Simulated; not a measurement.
# CH₄F₂Ge: a spread of methods and bases

How do the results and run time of CH₄F₂Ge respond when the settings are drawn wide?

The runs use an electronic-structure code, Gaussian basis; the settings change from run to run.

## (1) The geometry

An earlier PBE0-D4 in a triple-zeta def2 set relaxation fixed the geometry.

SMILES `F[CH](F)[GeH3]`, 8 atoms, charge 0, spin multiplicity 1.

Atoms are counted from 1 here; the program's logs count them from 0.

Bond lengths: F1–C2 1.362 Å, C2–F3 1.362 Å, C2–Ge4 1.997 Å, C2–H5 1.096 Å, Ge4–H6 1.534 Å, Ge4–H7 1.532 Å, Ge4–H8 1.534 Å. Angles: F1–C2–F3 107.4°, F1–C2–Ge4 110.1°, F1–C2–H5 107.5°, F3–C2–Ge4 110.1°, F3–C2–H5 107.5°, Ge4–C2–H5 114.0°, C2–Ge4–H6 108.2°, C2–Ge4–H7 108.1°, C2–Ge4–H8 108.2°, H6–Ge4–H7 111.0°, H6–Ge4–H8 110.3°, H7–Ge4–H8 111.0°.

## (2) wB97/ANO-RCC-VTZP

Options: a point charge of -1.00 e beside it.

Input file in.yaml:

```yaml
crystal:
  periodic: [false, false, false]
  atoms:
    - {symbol: F, position_ang: [1.021985, -0.768277, 1.461922]}
    - {symbol: C, position_ang: [0.963892, -0.038882, 0.312789]}
    - {symbol: F, position_ang: [1.723014, -0.682577, -0.617416]}
    - {symbol: Ge, position_ang: [-0.925474, 0.098066, -0.318512]}
    - {symbol: H, position_ang: [1.438844, 0.928018, 0.512773]}
    - {symbol: H, position_ang: [-1.740860, 0.816142, 0.764614]}
    - {symbol: H, position_ang: [-1.451869, -1.321067, -0.552584]}
    - {symbol: H, position_ang: [-0.937432, 0.911376, -1.619286]}
basis:
  gaussian: {orbitals: ANO-RCC-VTZP, point_charges: [{charge: -1.00, position_ang: [5.374, -0.856, -0.643]}]}
hamiltonian: {xc: {name: wB97}}
```

The run is started by

```
dft run in.yaml --threads 2 --pin off --events-out ev --progress --plain --max-ram 4352MiB
```

Standard output:

```text
Functional definition: wB97
  name "wB97"
  cite "Chai & Head-Gordon, J. Chem. Phys. 128, 084106 (2008) doi:10.1063/1.2834918"
  cite "Becke, J. Chem. Phys. 107, 8554 (1997) doi:10.1063/1.475007"
  parameter omega = 0.4/bohr
  parameter cx1 = 1.13116
  parameter cx2 = -2.74915
  parameter cx3 = 12.0900
  parameter cx4 = -5.71642
  parameter css1 = -2.55352
  parameter css2 = 11.8926
  parameter css3 = -26.9452
  parameter css4 = 17.0927
  parameter cos1 = 3.99051
  parameter cos2 = -17.0066
  parameter cos3 = 1.07292
  parameter cos4 = 8.88211
  # The coefficients of nought are those of the uniform gas.
  exchange = spin_sum(e_x_unif_sr(omega)*poly(b97_u_x, 1, cx1, cx2, cx3, cx4)) + exact_x_lr(omega)
  correlation = spin_sum(e_c_pw_same_spin*poly(b97_u_same, 1, css1, css2, css3, css4))
      + integral(e_c_pw_opposite_spin*poly(b97_u_opposite, 1, cos1, cos2, cos3, cos4))
1328 factors; their error is unknown
413 factors; integrals over basis functions are off by at most 6.4e-5 eV
mean field evaluation 1: about -63658.3563 eV, gradient 3.4e1 eV
mean field evaluation 2: about -63658.5376 eV, gradient 3.7e1 eV
mean field evaluation 4: about -63660.0396 eV, gradient 1.4e0 eV
mean field evaluation 8: about -63660.0076 eV, gradient 2.5e-2 eV
mean field evaluation 16: about -63660.0076 eV, gradient 4.8e-5 eV
mean field -63660.00759102 eV, -2339.4621286669 hartree, gradient 4.8e-5 eV, S^2 0.000000; 0 other end points of the search recorded, 0 dependent functions left out
reference -63660.00757136 eV, -2339.4621279445 hartree; 30, 30 occupied and 159, 159 virtual orbitals, 1328 factors
Total energy: -63660.00757136 eV, -2339.4621279445 hartree
Relativity: scalar
```

It took 15 s on 2 threads of Arm Neoverse V1, shared host; peak memory 0.45 GiB.

## (3) PBE0-DH/ANO-RCC-VTZP

Options: a grid of angular degree 23.

in.yaml: that of step 2 with these lines changed.

```diff
@@ -12,3 +12,4 @@
 basis:
-  gaussian: {orbitals: ANO-RCC-VTZP, point_charges: [{charge: -1.00, position_ang: [5.374, -0.856, -0.643]}]}
-hamiltonian: {xc: {name: wB97}}
+  gaussian: {orbitals: ANO-RCC-VTZP, final_grid: {core_spheres: 8, valence_spheres: 7, degree: 23}}
+hamiltonian: {xc: {name: PBE0-DH}}
+output: {forces: true}
```

Same command.

Standard output, shortened:

```text
Functional definition: PBE0-DH
  name "PBE0-DH"
  cite "Brémond & Adamo, J. Chem. Phys. 135, 024106 (2011) doi:10.1063/1.3604569"
  cite "Perdew, Burke & Ernzerhof, Phys. Rev. Lett. 77, 3865 (1996) doi:10.1103/PhysRevLett.77.3865"
[...]
1155 factors; integrals over basis functions are off by at most 1.1e-3 eV
[...]
mean field -63634.57607770 eV, -2338.5275377905 hartree, gradient 5.5e-6 eV, S^2 0.000000; 0 other end points of the search recorded, 0 dependent functions left out
12 core orbitals not correlated: weight in the atoms' cores, before any rotation towards them, 1.000 or more for the frozen orbitals, at most 0.000 for the correlated occupied ones
reference -63634.57611657 eV, -2338.5275392191 hartree; 18, 18 occupied and 159, 159 virtual orbitals, 1155 factors
second order -38.49340660 eV of doubles, -0.00000000 eV of singles
[...]
Total energy: -63639.38779240 eV, -2338.7043650442 hartree
Relativity: scalar
Atom 0 at     1.021985    -0.768277     1.461922 Å, force     0.000068     0.161063    -0.295214 eV/Å
Atom 1 at     0.963892    -0.038882     0.312789 Å, force     0.010448    -0.071362     0.000602 eV/Å
Atom 2 at     1.723014    -0.682577    -0.617416 Å, force    -0.182446     0.138616     0.246134 eV/Å
Atom 3 at    -0.925474     0.098066    -0.318512 Å, force    -0.046118    -0.008348    -0.015903 eV/Å
Atom 4 at     1.438844     0.928018     0.512773 Å, force    -0.081162    -0.197605    -0.035573 eV/Å
Atom 5 at    -1.740860     0.816142     0.764614 Å, force     0.172496    -0.143757    -0.210067 eV/Å
Atom 6 at    -1.451869    -1.321067    -0.552584 Å, force     0.112883     0.283864     0.049323 eV/Å
Atom 7 at    -0.937432     0.911376    -1.619286 Å, force     0.013830    -0.162470     0.260698 eV/Å
Dipole moment:    -0.242413     0.328241    -0.068207 e Å
```

Run time: 29 s. Hardware: 2 threads of Arm Neoverse V1, shared host; peak memory 0.69 GiB.

Largest force 0.336 eV/Å, dipole 1.99 D.

## (4) PBE/def2-mTZVPP

Set apart from the defaults: coordinates scaled by 0.92, finite nuclei, D3(BJ) with three-body dispersion, the search for lower states set to light.

Input file in.yaml:

```yaml
crystal:
  periodic: [false, false, false]
  atoms:
    - {symbol: F, position_ang: [0.940226, -0.706815, 1.344969]}
    - {symbol: C, position_ang: [0.886780, -0.035771, 0.287766]}
    - {symbol: F, position_ang: [1.585173, -0.627971, -0.568023]}
    - {symbol: Ge, position_ang: [-0.851436, 0.090221, -0.293031]}
    - {symbol: H, position_ang: [1.323737, 0.853777, 0.471751]}
    - {symbol: H, position_ang: [-1.601591, 0.750851, 0.703444]}
    - {symbol: H, position_ang: [-1.335720, -1.215382, -0.508377]}
    - {symbol: H, position_ang: [-0.862437, 0.838466, -1.489743]}
basis:
  gaussian: {orbitals: def2-mTZVPP, nuclear_model: gaussian}
hamiltonian: {xc: {name: PBE}, dispersion: d3bjatm}
scf: {lower_state_search: light}
output: {forces: true}
```

The command is unchanged.

Standard output, shortened:

```text
Functional definition: PBE
  name "PBE"
  cite "Perdew, Burke & Ernzerhof, Phys. Rev. Lett. 77, 3865 (1996) doi:10.1103/PhysRevLett.77.3865"
  parent pbe
[...]
1063 factors; their error is unknown
[...]
mean field -63038.76645049 eV, -2316.6319378450 hartree, gradient 1.2e-5 eV, S^2 0.000000; 0 other end points of the search recorded, 0 dependent functions left out
[...]
reference -63038.76647880 eV, -2316.6319388852 hartree; 30, 30 occupied and 93, 93 virtual orbitals, 1063 factors
Total energy: -63038.89219501 eV, -2316.6365588707 hartree
Atom 0 at     0.940226    -0.706815     1.344969 Å, force     0.178516    -3.986877     6.926837 eV/Å
Atom 1 at     0.886780    -0.035771     0.287766 Å, force    -2.159584     2.824063    -0.611748 eV/Å
Atom 2 at     1.585173    -0.627971    -0.568023 Å, force     4.428988    -3.467552    -5.680619 eV/Å
Atom 3 at    -0.851436     0.090221    -0.293031 Å, force    -1.314419     0.424760    -0.425695 eV/Å
Atom 4 at     1.323737     0.853777     0.471751 Å, force     1.638407     4.024885     0.718205 eV/Å
Atom 5 at    -1.601591     0.750851     0.703444 Å, force    -1.637318     1.352623     2.009627 eV/Å
Atom 6 at    -1.335720    -1.215382    -0.508377 Å, force    -1.012855    -2.704370    -0.449449 eV/Å
Atom 7 at    -0.862437     0.838466    -1.489743 Å, force    -0.121735     1.532468    -2.487160 eV/Å
Dipole moment:    -0.101482     0.223122    -0.025019 e Å
```

Run time: 1.8 s. Hardware: 2 threads of Arm Neoverse V1, shared host.

Largest force 7.994 eV/Å, dipole 1.18 D.

## (5) wPBEh/def2-TZVPP

Input file in.yaml:

```yaml
crystal:
  periodic: [false, false, false]
  atoms:
    - {symbol: F, position_ang: [1.021985, -0.768277, 1.461922]}
    - {symbol: C, position_ang: [0.963892, -0.038882, 0.312789]}
    - {symbol: F, position_ang: [1.723014, -0.682577, -0.617416]}
    - {symbol: Ge, position_ang: [-0.925474, 0.098066, -0.318512]}
    - {symbol: H, position_ang: [1.438844, 0.928018, 0.512773]}
    - {symbol: H, position_ang: [-1.740860, 0.816142, 0.764614]}
    - {symbol: H, position_ang: [-1.451869, -1.321067, -0.552584]}
    - {symbol: H, position_ang: [-0.937432, 0.911376, -1.619286]}
basis:
  gaussian: {orbitals: def2-TZVPP}
hamiltonian: {xc: {name: wPBEh}}
```

Launched as before.

Standard output, shortened:

```text
Functional definition: wPBEh
  name "wPBEh"
  cite "Heyd, Scuseria & Ernzerhof, J. Chem. Phys. 118, 8207 (2003) doi:10.1063/1.1564060"
  cite "Krukau, Vydrov, Izmaylov & Scuseria, J. Chem. Phys. 125, 224106 (2006) doi:10.1063/1.2404663"
  cite "Heyd & Scuseria, J. Chem. Phys. 120, 7274 (2004) doi:10.1063/1.1668634"
  cite "Ernzerhof & Perdew, J. Chem. Phys. 109, 3313 (1998) doi:10.1063/1.476928"
  cite "Perdew, Burke & Ernzerhof, Phys. Rev. Lett. 77, 3865 (1996) doi:10.1103/PhysRevLett.77.3865"
  parent pbe
[...]
1129 factors; their error is unknown
95 factors; integrals over basis functions are off by at most 4.5e-7 eV
[...]
mean field -63043.26284533 eV, -2316.7971773076 hartree, gradient 6.9e-5 eV, S^2 0.000000; 0 other end points of the search recorded, 0 dependent functions left out
reference -63043.26287995 eV, -2316.7971785796 hartree; 30, 30 occupied and 167, 167 virtual orbitals, 1129 factors
Total energy: -63043.26287995 eV, -2316.7971785796 hartree
```

Wall time 3.6 s (2 threads of Arm Neoverse V1, shared host); peak memory 0.47 GiB.

## (6) wB97/cc-pVTZ

Options: charge -1, multiplicity 2, atoms shaken by 0.15 Å, density fitting with cc-pVTZ-jkfit.

Input file in.yaml:

```yaml
crystal:
  periodic: [false, false, false]
  atoms:
    - {symbol: F, position_ang: [1.070256, -0.791111, 1.307429]}
    - {symbol: C, position_ang: [0.718933, -0.190052, 0.514028]}
    - {symbol: F, position_ang: [1.728426, -0.656053, -0.876404]}
    - {symbol: Ge, position_ang: [-0.820914, 0.209521, -0.483505]}
    - {symbol: H, position_ang: [1.326547, 1.030820, 0.690379]}
    - {symbol: H, position_ang: [-1.534671, 0.794067, 0.884450]}
    - {symbol: H, position_ang: [-1.342050, -1.055989, -0.578815]}
    - {symbol: H, position_ang: [-0.973904, 0.909007, -1.598010]}
basis:
  gaussian: {orbitals: cc-pVTZ, fitting: {mean_field: cc-pVTZ-jkfit}}
total_charge: -1
magnetization: {spin_polarized: true, initial_magnetization: 1}
hamiltonian: {xc: {name: wB97}}
output: {forces: true}
```

The command is unchanged.

Standard output, shortened:

```text
Functional definition: wB97
  name "wB97"
  cite "Chai & Head-Gordon, J. Chem. Phys. 128, 084106 (2008) doi:10.1063/1.2834918"
  cite "Becke, J. Chem. Phys. 107, 8554 (1997) doi:10.1063/1.475007"
[...]
  # The coefficients of nought are those of the uniform gas.
[...]
      + integral(e_c_pw_opposite_spin*poly(b97_u_opposite, 1, cos1, cos2, cos3, cos4))
564 factors; integrals over basis functions are off by at most 8.4e-1 eV
564 factors; integrals over basis functions are off by at most 6.2e-6 eV
[...]
mean field -63051.91965886 eV, -2317.1153093369 hartree, gradient 1.2e-6 eV, S^2 0.755463; 6 other end points of the search recorded, 0 dependent functions left out
[...]
reference -63051.91965395 eV, -2317.1153091564 hartree; 31, 30 occupied and 158, 159 virtual orbitals, 564 factors
Total energy: -63051.91965395 eV, -2317.1153091564 hartree
Atom 0 at     1.070256    -0.791111     1.307429 Å, force     8.498115   -17.915007    20.108267 eV/Å
Atom 1 at     0.718933    -0.190052     0.514028 Å, force    -2.986975    19.620070   -19.060692 eV/Å
Atom 2 at     1.728426    -0.656053    -0.876404 Å, force    -0.702837     0.098034     1.681821 eV/Å
Atom 3 at    -0.820914     0.209521    -0.483505 Å, force    -0.744089     0.341344     4.234527 eV/Å
Atom 4 at     1.326547     1.030820     0.690379 Å, force    -1.377688    -1.945815    -0.900696 eV/Å
Atom 5 at    -1.534671     0.794067     0.884450 Å, force     0.211555     0.521206    -0.802277 eV/Å
Atom 6 at    -1.342050    -1.055989    -0.578815 Å, force    -1.701306    -3.980465    -0.749119 eV/Å
Atom 7 at    -0.973904     0.909007    -1.598010 Å, force    -1.196775     3.260633    -4.511832 eV/Å
Dipole moment:    -0.061495    -0.376474     0.529726 e Å
```

Run time: 49 s. Hardware: 2 threads of Arm Neoverse V1, shared host; peak memory 0.6 GiB.

Largest force 28.240 eV/Å, ⟨S²⟩ 0.755.

(Continued in part 2 of 2.)
